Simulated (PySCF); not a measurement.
**Ways to converge the SCF of ICl**

Aim: find out which solver settings change the answer for ICl.

Computed with PySCF 2.14.0. Level: each script names its method and basis.

4 further runs of the same task are left out: 1 for a known fault of the program, 3 that didn't finish.

**1. The starting structure**

ICl: 2 atoms, charge 0, spin multiplicity 1.

Bond lengths: I1–Cl2 2.280 Å.

**2. The base run**

input.py reads:

```python
from pyscf import gto, scf

mol = gto.M(
    atom='I 0 0 0; Cl 0 0 2.28',
    basis='x2c-svpall',
    charge=0,
    spin=0,
    verbose=4,
)
mf = scf.RHF(mol)
mf = mf.sfx2c1e()
mf.kernel()
mf.stability(internal=True, external=True)
mf.dip_moment()
print('orbital energies (hartree):', mf.mo_energy[..., max(0, mol.nelec[1]-3):mol.nelec[0]+3].round(4))
```

Run with:

```
$ OMP_NUM_THREADS=1 python input.py
```

The log of this run is left out.

It gives: E(SCF) = -7572.807203 Eh, 9 cycles, μ = 1.44 D, internal stable; real -> complex stable; RHF/RKS -> UHF/UKS stable.

The bond length is a typed value, not an optimised one.

**3. Damping 0.8**

Variant 1 changes damping: none → 0.8.

Changes to input.py since step 2:

```diff
@@ -11,2 +11,4 @@
 mf = mf.sfx2c1e()
+mf.damp = 0.8
+mf.diis_start_cycle = 8
 mf.kernel()
```

Run with:

```
$ OMP_NUM_THREADS=1 python input.py
```

What it wrote, shortened:

```text
[lines on the frontier levels of each cycle are left out]
PySCF version 2.14.0

[INPUT] verbose = 4
[INPUT] num. atoms = 2
[INPUT] num. electrons = 70
[INPUT] charge = 0
[INPUT] spin (= nelec alpha-beta = 2S) = 0
[INPUT] symmetry False subgroup None
[INPUT] Mole.unit = angstrom
[INPUT] Symbol           X                Y                Z      unit          X                Y                Z       unit  Magmom
[INPUT]  1 I      0.000000000000   0.000000000000   0.000000000000 AA    0.000000000000   0.000000000000   0.000000000000 Bohr   0.0
[INPUT]  2 Cl     0.000000000000   0.000000000000   2.280000000000 AA    0.000000000000   0.000000000000   4.308575564008 Bohr   0.0

nuclear repulsion = 209.117836420579
number of shells = 6
number of NR pGTOs = 141
number of NR cGTOs = 54
basis = x2c-svpall
ecp = {}

******** <class 'pyscf.x2c.sfx2c1e.sfX2C1eRHF'> ********
method = sfX2C1eRHF
initial guess = minao
damping factor = 0.8
level_shift factor = 0
DIIS = <class 'pyscf.scf.diis.CDIIS'>
diis_start_cycle = 8
diis_space = 8
diis_damp = 0
SCF conv_tol = 1e-09
SCF conv_tol_grad = None
SCF max_cycles = 50
direct_scf = True
direct_scf_tol = 1e-13

******** <class 'pyscf.x2c.sfx2c1e.SpinFreeX2CHelper'> ********
approx = 1e
xuncontract = 1
Set gradient conv threshold to 3.16228e-05
Initial guess from minao.
init E= -7572.79980272005
cycle= 1 E= -7572.79627895986  delta_E= 0.00352  |g|= 0.18  |ddm|= 1.83
cycle= 2 E= -7572.80065476365  delta_E= -0.00438  |g|= 0.136  |ddm|= 0.061
cycle= 3 E= -7572.80314953564  delta_E= -0.00249  |g|= 0.105  |ddm|= 0.0453
cycle= 4 E= -7572.80461593557  delta_E= -0.00147  |g|= 0.0815  |ddm|= 0.0341
cycle= 5 E= -7572.80550481883  delta_E= -0.000889  |g|= 0.0643  |ddm|= 0.0262
cycle= 6 E= -7572.80606018404  delta_E= -0.000555  |g|= 0.0515  |ddm|= 0.0205
cycle= 7 E= -7572.80641730455  delta_E= -0.000357  |g|= 0.0417  |ddm|= 0.0163
cycle= 8 E= -7572.80712497475  delta_E= -0.000708  |g|= 0.0126  |ddm|= 0.0653
cycle= 9 E= -7572.80719361109  delta_E= -6.86e-05  |g|= 0.00429  |ddm|= 0.0201
cycle= 10 E= -7572.80720174709  delta_E= -8.14e-06  |g|= 0.00142  |ddm|= 0.00703
cycle= 11 E= -7572.80720322943  delta_E= -1.48e-06  |g|= 0.000258  |ddm|= 0.00347
cycle= 12 E= -7572.80720327487  delta_E= -4.54e-08  |g|= 8.51e-05  |ddm|= 0.000698
cycle= 13 E= -7572.80720328135  delta_E= -6.48e-09  |g|= 2.46e-05  |ddm|= 0.000262
cycle= 14 E= -7572.80720328174  delta_E= -3.97e-10  |g|= 2.7e-06  |ddm|= 7.9e-05
Extra cycle  E= -7572.80720328176  delta_E= -1.64e-11  |g|= 1.06e-06  |ddm|= 5.76e-06
converged SCF energy = -7572.80720328176
rhf_internal: lowest eigs of H = [0.54881795 0.54883513 1.01765449]
<class 'pyscf.x2c.sfx2c1e.sfX2C1eRHF'> wavefunction is stable in the internal stability analysis
rhf_real2complex: lowest eigs of H = [0.10932925 0.10933779 0.22415876]
<class 'pyscf.x2c.sfx2c1e.sfX2C1eRHF'> wavefunction is stable in the real -> complex stability analysis
rhf_external: lowest eigs of H = [0.05628405 0.05628524 0.09445442]
<class 'pyscf.x2c.sfx2c1e.sfX2C1eRHF'> wavefunction is stable in the RHF/RKS -> UHF/UKS stability analysis
Dipole moment(X, Y, Z, Debye): -0.00000, -0.00000, -1.44130
orbital energies (hartree): [-0.5104 -0.3813 -0.3813  0.0206  0.3616  0.4804]
```

It took 1.8 s on 1 thread of Arm Neoverse V2, shared host.

Outcome: E(SCF) = -7572.807203 Eh (no change), 14 cycles, μ = 1.44 D, internal stable; real -> complex stable; RHF/RKS -> UHF/UKS stable.

The script also starts DIIS later, which adds to the count of cycles.

**4. DIIS space 2**

Variant 2 changes DIIS space: default → 2.

Changes to input.py since step 2:

```diff
@@ -11,2 +11,3 @@
 mf = mf.sfx2c1e()
+mf.diis_space = 2
 mf.kernel()
```

Run with:

```
$ OMP_NUM_THREADS=1 python input.py
```

What it wrote, shortened:

```text
[lines on the frontier levels of each cycle are left out]
[... 23 set-up lines left out, the same as in an earlier log ...]
damping factor = 0
[... 2 set-up lines left out, the same as in an earlier log ...]
diis_start_cycle = 1
diis_space = 2
[... 12 set-up lines left out, the same as in an earlier log ...]
init E= -7572.79980272005
cycle= 1 E= -7572.79627895986  delta_E= 0.00352  |g|= 0.18  |ddm|= 1.83
cycle= 2 E= -7572.80602821165  delta_E= -0.00975  |g|= 0.0622  |ddm|= 0.295
cycle= 3 E= -7572.80712488313  delta_E= -0.0011  |g|= 0.0113  |ddm|= 0.0813
cycle= 4 E= -7572.80719315781  delta_E= -6.83e-05  |g|= 0.0036  |ddm|= 0.0193
cycle= 5 E= -7572.80720236649  delta_E= -9.21e-06  |g|= 0.00138  |ddm|= 0.00775
cycle= 6 E= -7572.80720310522  delta_E= -7.39e-07  |g|= 0.000497  |ddm|= 0.00289
cycle= 7 E= -7572.80720324302  delta_E= -1.38e-07  |g|= 0.000222  |ddm|= 0.000911
cycle= 8 E= -7572.80720327235  delta_E= -2.93e-08  |g|= 8.92e-05  |ddm|= 0.000442
cycle= 9 E= -7572.80720328065  delta_E= -8.3e-09  |g|= 4.2e-05  |ddm|= 0.000273
cycle= 10 E= -7572.8072032816  delta_E= -9.52e-10  |g|= 1.53e-05  |ddm|= 0.000116
Extra cycle  E= -7572.80720328172  delta_E= -1.17e-10  |g|= 8.84e-06  |ddm|= 3.4e-05
converged SCF energy = -7572.80720328172
rhf_internal: lowest eigs of H = [0.54881887 0.54883696 1.01765396]
<class 'pyscf.x2c.sfx2c1e.sfX2C1eRHF'> wavefunction is stable in the internal stability analysis
rhf_real2complex: lowest eigs of H = [0.10932946 0.10933785 0.22415812]
<class 'pyscf.x2c.sfx2c1e.sfX2C1eRHF'> wavefunction is stable in the real -> complex stability analysis
rhf_external: lowest eigs of H = [0.05628425 0.05628541 0.09445371]
<class 'pyscf.x2c.sfx2c1e.sfX2C1eRHF'> wavefunction is stable in the RHF/RKS -> UHF/UKS stability analysis
Dipole moment(X, Y, Z, Debye): -0.00000, -0.00000, -1.44129
orbital energies (hartree): [-0.5104 -0.3813 -0.3813  0.0206  0.3616  0.4804]
```

Wall time 1.8 s (1 thread of Arm Neoverse V2, shared host).

Outcome: E(SCF) = -7572.807203 Eh (no change), 10 cycles, μ = 1.44 D, internal stable; real -> complex stable; RHF/RKS -> UHF/UKS stable.

**5. Damping 0.95**

Variant 3 changes damping: none → 0.95.

Changes to input.py since step 2:

```diff
@@ -11,2 +11,4 @@
 mf = mf.sfx2c1e()
+mf.damp = 0.95
+mf.diis_start_cycle = 8
 mf.kernel()
```

Run with:

```
$ OMP_NUM_THREADS=1 python input.py
```

What it wrote, shortened:

```text
[lines on the frontier levels of each cycle are left out]
[... 23 set-up lines left out, the same as in an earlier log ...]
damping factor = 0.95
[... 16 set-up lines left out, the same as in an earlier log ...]
init E= -7572.79980272005
cycle= 1 E= -7572.79627895986  delta_E= 0.00352  |g|= 0.18  |ddm|= 1.83
cycle= 2 E= -7572.79749373484  delta_E= -0.00121  |g|= 0.169  |ddm|= 0.0154
cycle= 3 E= -7572.79856079969  delta_E= -0.00107  |g|= 0.158  |ddm|= 0.0144
cycle= 4 E= -7572.79949940385  delta_E= -0.000939  |g|= 0.149  |ddm|= 0.0134
cycle= 5 E= -7572.80032614851  delta_E= -0.000827  |g|= 0.14  |ddm|= 0.0125
cycle= 6 E= -7572.80105536759  delta_E= -0.000729  |g|= 0.132  |ddm|= 0.0117
cycle= 7 E= -7572.80169945191  delta_E= -0.000644  |g|= 0.124  |ddm|= 0.011
cycle= 8 E= -7572.80662916399  delta_E= -0.00493  |g|= 0.0417  |ddm|= 0.201
cycle= 9 E= -7572.80713270282  delta_E= -0.000504  |g|= 0.0146  |ddm|= 0.0682
cycle= 10 E= -7572.80719651152  delta_E= -6.38e-05  |g|= 0.00293  |ddm|= 0.0206
cycle= 11 E= -7572.80720304044  delta_E= -6.53e-06  |g|= 0.000665  |ddm|= 0.00709
cycle= 12 E= -7572.80720324058  delta_E= -2e-07  |g|= 0.000197  |ddm|= 0.00129
cycle= 13 E= -7572.80720327948  delta_E= -3.89e-08  |g|= 5.48e-05  |ddm|= 0.000676
cycle= 14 E= -7572.8072032817  delta_E= -2.22e-09  |g|= 8.02e-06  |ddm|= 0.000175
cycle= 15 E= -7572.80720328175  delta_E= -5.09e-11  |g|= 1.07e-06  |ddm|= 2.78e-05
Extra cycle  E= -7572.80720328175  delta_E= 1.82e-12  |g|= 3.22e-07  |ddm|= 2.08e-06
converged SCF energy = -7572.80720328175
rhf_internal: lowest eigs of H = [0.54881861 0.54883679 1.01765723]
<class 'pyscf.x2c.sfx2c1e.sfX2C1eRHF'> wavefunction is stable in the internal stability analysis
rhf_real2complex: lowest eigs of H = [0.10932924 0.10933753 0.22415882]
<class 'pyscf.x2c.sfx2c1e.sfX2C1eRHF'> wavefunction is stable in the real -> complex stability analysis
rhf_external: lowest eigs of H = [0.056284   0.05628515 0.09445417]
<class 'pyscf.x2c.sfx2c1e.sfX2C1eRHF'> wavefunction is stable in the RHF/RKS -> UHF/UKS stability analysis
Dipole moment(X, Y, Z, Debye): -0.00000, -0.00000, -1.44130
orbital energies (hartree): [-0.5104 -0.3813 -0.3813  0.0206  0.3616  0.4804]
```

Wall time 1.8 s (1 thread of Arm Neoverse V2, shared host).

Outcome: E(SCF) = -7572.807203 Eh (no change), 15 cycles, μ = 1.44 D, internal stable; real -> complex stable; RHF/RKS -> UHF/UKS stable.

The script also starts DIIS later, which adds to the count of cycles.

**6. Cycle limit 200**

Variant 4 changes cycle limit: 50 → 200.

Changes to input.py since step 2:

```diff
@@ -11,2 +11,3 @@
 mf = mf.sfx2c1e()
+mf.max_cycle = 200
 mf.kernel()
```

Run with:

```
$ OMP_NUM_THREADS=1 python input.py
```

What it wrote, shortened:

```text
[lines on the frontier levels of each cycle are left out]
[... 31 set-up lines left out, the same as in an earlier log ...]
SCF max_cycles = 200
[... 8 set-up lines left out, the same as in an earlier log ...]
init E= -7572.79980272005
cycle= 1 E= -7572.79627895986  delta_E= 0.00352  |g|= 0.18  |ddm|= 1.83
cycle= 2 E= -7572.80602821165  delta_E= -0.00975  |g|= 0.0622  |ddm|= 0.295
cycle= 3 E= -7572.80712488313  delta_E= -0.0011  |g|= 0.0113  |ddm|= 0.0813
cycle= 4 E= -7572.80719932546  delta_E= -7.44e-05  |g|= 0.00226  |ddm|= 0.0229
cycle= 5 E= -7572.80720286165  delta_E= -3.54e-06  |g|= 0.000874  |ddm|= 0.00486
cycle= 6 E= -7572.80720323746  delta_E= -3.76e-07  |g|= 0.000199  |ddm|= 0.00185
cycle= 7 E= -7572.80720327807  delta_E= -4.06e-08  |g|= 6.91e-05  |ddm|= 0.000668
cycle= 8 E= -7572.80720328169  delta_E= -3.62e-09  |g|= 9.1e-06  |ddm|= 0.000229
cycle= 9 E= -7572.80720328175  delta_E= -5.46e-11  |g|= 9.79e-07  |ddm|= 3.1e-05
Extra cycle  E= -7572.80720328175  delta_E= -9.09e-12  |g|= 2.88e-07  |ddm|= 2.01e-06
converged SCF energy = -7572.80720328175
rhf_internal: lowest eigs of H = [0.54881735 0.5488329  1.01765251]
<class 'pyscf.x2c.sfx2c1e.sfX2C1eRHF'> wavefunction is stable in the internal stability analysis
rhf_real2complex: lowest eigs of H = [0.10932922 0.10933768 0.22415881]
<class 'pyscf.x2c.sfx2c1e.sfX2C1eRHF'> wavefunction is stable in the real -> complex stability analysis
rhf_external: lowest eigs of H = [0.05628401 0.05628516 0.09445434]
<class 'pyscf.x2c.sfx2c1e.sfX2C1eRHF'> wavefunction is stable in the RHF/RKS -> UHF/UKS stability analysis
Dipole moment(X, Y, Z, Debye): -0.00000, -0.00000, -1.44130
orbital energies (hartree): [-0.5104 -0.3813 -0.3813  0.0206  0.3616  0.4804]
```

It took 1.8 s on 1 thread of Arm Neoverse V2, shared host.

Result: E(SCF) = -7572.807203 Eh (no change), 9 cycles, μ = 1.44 D, internal stable; real -> complex stable; RHF/RKS -> UHF/UKS stable.

**7. Initial guess mod_huckel**

Variant 5 changes initial guess: minao → mod_huckel.

Changes to input.py since step 2:

```diff
@@ -11,2 +11,3 @@
 mf = mf.sfx2c1e()
+mf.init_guess = 'mod_huckel'
 mf.kernel()
```

Run with:

```
$ OMP_NUM_THREADS=1 python input.py
```

What it wrote:

```text
[... 22 set-up lines left out, the same as in an earlier log ...]
initial guess = mod_huckel
[... 16 set-up lines left out, the same as in an earlier log ...]
Initial guess from on-the-fly Huckel, doi:10.1021/acs.jctc.8b01089,
employing the updated GWH rule from doi:10.1021/ja00480a005.
Spherically averaged atomic HF for {'Cl', 'I'}
[... 1 set-up line left out, the same as in an earlier log ...]
******** <class 'pyscf.scf.atom_hf.AtomSphAverageRHF'> ********
method = AtomSphAverageRHF
[... 12 set-up lines left out, the same as in an earlier log ...]
atom = I
[... 2 set-up lines left out, the same as in an earlier log ...]
init E= -6723.83331705685
cycle= 1 E= -6724.3604970695  delta_E= -0.527  |g|=    0  |ddm|= 3.76
cycle= 2 E= -6724.37131745937  delta_E= -0.0108  |g|=    0  |ddm|= 0.374
cycle= 3 E= -6724.3720731636  delta_E= -0.000756  |g|=    0  |ddm|= 0.167
cycle= 4 E= -6724.37211439532  delta_E= -4.12e-05  |g|=    0  |ddm|= 0.0369
cycle= 5 E= -6724.37211448005  delta_E= -8.47e-08  |g|=    0  |ddm|= 0.00194
cycle= 6 E= -6724.37211448016  delta_E= -1.1e-10  |g|=    0  |ddm|= 5.47e-05
Extra cycle  E= -6724.37211448016  delta_E= 2.73e-12  |g|=    0  |ddm|= 2.09e-06
Atomic HF for atom  I  converged. SCF energy = -6724.37211448016

******** <class 'pyscf.scf.atom_hf.AtomSphAverageRHF'> ********
method = AtomSphAverageRHF
initial guess = minao
damping factor = 0
level_shift factor = 0
DIIS = <class 'pyscf.scf.diis.CDIIS'>
diis_start_cycle = 1
diis_space = 8
diis_damp = 0
SCF conv_tol = 1e-09
SCF conv_tol_grad = None
SCF max_cycles = 50
direct_scf = True
direct_scf_tol = 1e-13
atom = Cl
Set gradient conv threshold to 3.16228e-05
[... 1 set-up line as earlier in the session ...]
init E= -458.895367986887
cycle= 1 E= -458.926277051226  delta_E= -0.0309  |g|=    0  |ddm|= 0.0606
cycle= 2 E= -458.926281767184  delta_E= -4.72e-06  |g|=    0  |ddm|= 0.00918
cycle= 3 E= -458.926281953073  delta_E= -1.86e-07  |g|=    0  |ddm|= 0.00103
cycle= 4 E= -458.926281961287  delta_E= -8.21e-09  |g|=    0  |ddm|= 0.000405
cycle= 5 E= -458.926281961408  delta_E= -1.21e-10  |g|=    0  |ddm|= 5.74e-05
Extra cycle  E= -458.926281961408  delta_E= -4.55e-13  |g|=    0  |ddm|= 2.32e-07
Atomic HF for atom  Cl  converged. SCF energy = -458.926281961408

  HOMO = -0.351206516756703  LUMO = 0.149555576093425  gap/eV = 13.62643
init E= -7571.63282171438
  HOMO = -0.469491029115968  LUMO = -0.0826073813858115  gap/eV = 10.52764
cycle= 1 E= -7572.77316093711  delta_E= -1.14  |g|= 0.367  |ddm|= 4.04
  HOMO = -0.3488029511511  LUMO = 0.0453481110977982  gap/eV = 10.72540
cycle= 2 E= -7572.80319585425  delta_E= -0.03  |g|= 0.12  |ddm|=  0.6
  HOMO = -0.382910127249877  LUMO = 0.0193832085407346  gap/eV = 10.94696
cycle= 3 E= -7572.80697804931  delta_E= -0.00378  |g|= 0.0183  |ddm|= 0.249
  HOMO = -0.381238434470209  LUMO = 0.0202011988610711  gap/eV = 10.92373
cycle= 4 E= -7572.80718398043  delta_E= -0.000206  |g|= 0.00574  |ddm|= 0.0656
  HOMO = -0.381108427190148  LUMO = 0.0207898528367834  gap/eV = 10.93621
cycle= 5 E= -7572.80720062709  delta_E= -1.66e-05  |g|= 0.00156  |ddm|= 0.0147
  HOMO = -0.381257162419451  LUMO = 0.0206177741702467  gap/eV = 10.93557
cycle= 6 E= -7572.80720306241  delta_E= -2.44e-06  |g|= 0.000524  |ddm|= 0.00511
  HOMO = -0.381331138893257  LUMO = 0.0205922620550729  gap/eV = 10.93689
cycle= 7 E= -7572.80720327126  delta_E= -2.09e-07  |g|= 0.000114  |ddm|= 0.00151
  HOMO = -0.381335755158123  LUMO = 0.020596737704845  gap/eV = 10.93714
cycle= 8 E= -7572.80720328153  delta_E= -1.03e-08  |g|= 1.78e-05  |ddm|= 0.000342
  HOMO = -0.381334524012462  LUMO = 0.0205973742462189  gap/eV = 10.93712
cycle= 9 E= -7572.80720328175  delta_E= -2.18e-10  |g|= 1.44e-06  |ddm|= 7.07e-05
  HOMO = -0.381334520065442  LUMO = 0.0205973963831967  gap/eV = 10.93712
Extra cycle  E= -7572.80720328175  delta_E= -9.09e-13  |g|= 4.22e-07  |ddm|= 5.03e-06
converged SCF energy = -7572.80720328175
rhf_internal: lowest eigs of H = [0.54881843 0.5488365  1.0176563 ]
<class 'pyscf.x2c.sfx2c1e.sfX2C1eRHF'> wavefunction is stable in the internal stability analysis
rhf_real2complex: lowest eigs of H = [0.10932925 0.10933759 0.22415882]
<class 'pyscf.x2c.sfx2c1e.sfX2C1eRHF'> wavefunction is stable in the real -> complex stability analysis
rhf_external: lowest eigs of H = [0.05628403 0.05628518 0.09445447]
<class 'pyscf.x2c.sfx2c1e.sfX2C1eRHF'> wavefunction is stable in the RHF/RKS -> UHF/UKS stability analysis
Dipole moment(X, Y, Z, Debye): -0.00000, -0.00000, -1.44130
orbital energies (hartree): [-0.5104 -0.3813 -0.3813  0.0206  0.3616  0.4804]
```

It took 2.1 s on 1 thread of Arm Neoverse V2, shared host.

Outcome: E(SCF) = -7572.807203 Eh (no change), 9 cycles, μ = 1.44 D, internal stable; real -> complex stable; RHF/RKS -> UHF/UKS stable.

**8. Level shift -0.2 hartree**

Variant 6 changes level shift: none → -0.2 hartree.

Changes to input.py since step 2:

```diff
@@ -11,2 +11,3 @@
 mf = mf.sfx2c1e()
+mf.level_shift = -0.2
 mf.kernel()
```

Run with:

```
$ OMP_NUM_THREADS=1 python input.py
```

What it wrote, shortened:

```text
[lines on the frontier levels of each cycle are left out]
[... 24 set-up lines left out, the same as in an earlier log ...]
level_shift factor = -0.2
[... 15 set-up lines left out, the same as in an earlier log ...]
init E= -7572.79980272005
cycle= 1 E= -7572.79985877861  delta_E= -5.61e-05  |g|= 0.141  |ddm|= 1.86
cycle= 2 E= -7572.80435546827  delta_E= -0.0045  |g|= 0.0922  |ddm|= 0.354
cycle= 3 E= -7572.8064515076  delta_E= -0.0021  |g|= 0.0427  |ddm|= 0.22
cycle= 4 E= -7572.80704260865  delta_E= -0.000591  |g|= 0.0193  |ddm|= 0.115
cycle= 5 E= -7572.80716258581  delta_E= -0.00012  |g|= 0.00839  |ddm|= 0.0551
cycle= 6 E= -7572.80719399215  delta_E= -3.14e-05  |g|= 0.00425  |ddm|= 0.0296
cycle= 7 E= -7572.80720073675  delta_E= -6.74e-06  |g|= 0.00203  |ddm|= 0.0145
cycle= 8 E= -7572.80720256603  delta_E= -1.83e-06  |g|= 0.00109  |ddm|= 0.00807
cycle= 9 E= -7572.80720306213  delta_E= -4.96e-07  |g|= 0.000582  |ddm|= 0.0044
cycle= 10 E= -7572.8072032122  delta_E= -1.5e-07  |g|= 0.000324  |ddm|= 0.0025
cycle= 11 E= -7572.80720325934  delta_E= -4.71e-08  |g|= 0.000183  |ddm|= 0.00142
cycle= 12 E= -7572.80720327447  delta_E= -1.51e-08  |g|= 0.000104  |ddm|= 0.000812
cycle= 13 E= -7572.80720327938  delta_E= -4.91e-09  |g|= 5.91e-05  |ddm|= 0.000464
cycle= 14 E= -7572.80720328098  delta_E= -1.6e-09  |g|= 3.37e-05  |ddm|= 0.000265
cycle= 15 E= -7572.80720328149  delta_E= -5.15e-10  |g|= 1.93e-05  |ddm|= 0.000152
Extra cycle  E= -7572.80720328171  delta_E= -2.11e-10  |g|= 1.18e-05  |ddm|= 5.31e-05
converged SCF energy = -7572.80720328171
rhf_internal: lowest eigs of H = [0.54881726 0.54883445 1.01765857]
<class 'pyscf.x2c.sfx2c1e.sfX2C1eRHF'> wavefunction is stable in the internal stability analysis
rhf_real2complex: lowest eigs of H = [0.10932895 0.10933744 0.22415985]
<class 'pyscf.x2c.sfx2c1e.sfX2C1eRHF'> wavefunction is stable in the real -> complex stability analysis
rhf_external: lowest eigs of H = [0.05628372 0.05628489 0.09445538]
<class 'pyscf.x2c.sfx2c1e.sfX2C1eRHF'> wavefunction is stable in the RHF/RKS -> UHF/UKS stability analysis
Dipole moment(X, Y, Z, Debye): -0.00000, -0.00000, -1.44128
orbital energies (hartree): [-0.5104 -0.3813 -0.3813  0.0206  0.3616  0.4804]
```

Wall time 1.8 s (1 thread of Arm Neoverse V2, shared host).

This run: E(SCF) = -7572.807203 Eh (no change), 15 cycles, μ = 1.44 D, internal stable; real -> complex stable; RHF/RKS -> UHF/UKS stable.

**9. Side by side**

| run | E(SCF) (hartree) | from base (eV) | cycles | gap (eV) | SCF dipole (D) | after the SCF |
| --- | --- | --- | --- | --- | --- | --- |
| base | -7572.807203 | 0 | 9 | 10.94 | 1.44 | stable |
| damping 0.8 | -7572.807203 | 0.0000 | 14 | 10.94 | 1.44 | stable |
| DIIS space 2 | -7572.807203 | 0.0000 | 10 | 10.94 | 1.44 | stable |
| damping 0.95 | -7572.807203 | 0.0000 | 15 | 10.94 | 1.44 | stable |
| cycle limit 200 | -7572.807203 | 0.0000 | 9 | 10.94 | 1.44 | stable |
| initial guess mod_huckel | -7572.807203 | 0.0000 | 9 | 10.94 | 1.44 | stable |
| level shift -0.2 hartree | -7572.807203 | 0.0000 | 15 | 10.94 | 1.44 | stable |

Wall time on 1 thread of Arm Neoverse V2, shared host, start-up included: base 1.7 s; damping 0.8 1.8 s; DIIS space 2 1.8 s; damping 0.95 1.8 s; cycle limit 200 1.8 s; initial guess mod_huckel 2.1 s; level shift -0.2 hartree 1.8 s.

Distance from each run's final energy (log10 hartree) by cycle:

| run | cycle 1 | cycle 2 | cycle 3 | cycle 5 | cycle 8 | cycle 12 |
| --- | --- | --- | --- | --- | --- | --- |
| base | -2.0 | -2.9 | -4.1 | -6.4 | -10.2 | done |
| damping 0.8 | -2.0 | -2.2 | -2.4 | -2.8 | -4.1 | -8.2 |
| DIIS space 2 | -2.0 | -2.9 | -4.1 | -6.0 | -8.0 | done |
| damping 0.95 | -2.0 | -2.0 | -2.1 | -2.2 | -3.2 | -7.4 |
| cycle limit 200 | -2.0 | -2.9 | -4.1 | -6.4 | -10.2 | done |
| initial guess mod_huckel | -1.5 | -2.4 | -3.6 | -5.6 | -9.7 | done |
| level shift -0.2 hartree | -2.1 | -2.5 | -3.1 | -4.4 | -6.1 | -8.1 |

What this shows: The SCF energy stays the same, to the digits that matter, with damping 0.8 or DIIS space 2 or damping 0.95 or cycle limit 200 or initial guess mod_huckel or level shift -0.2 hartree. The base needs 9 cycles and the run with damping 0.95 needs 15.
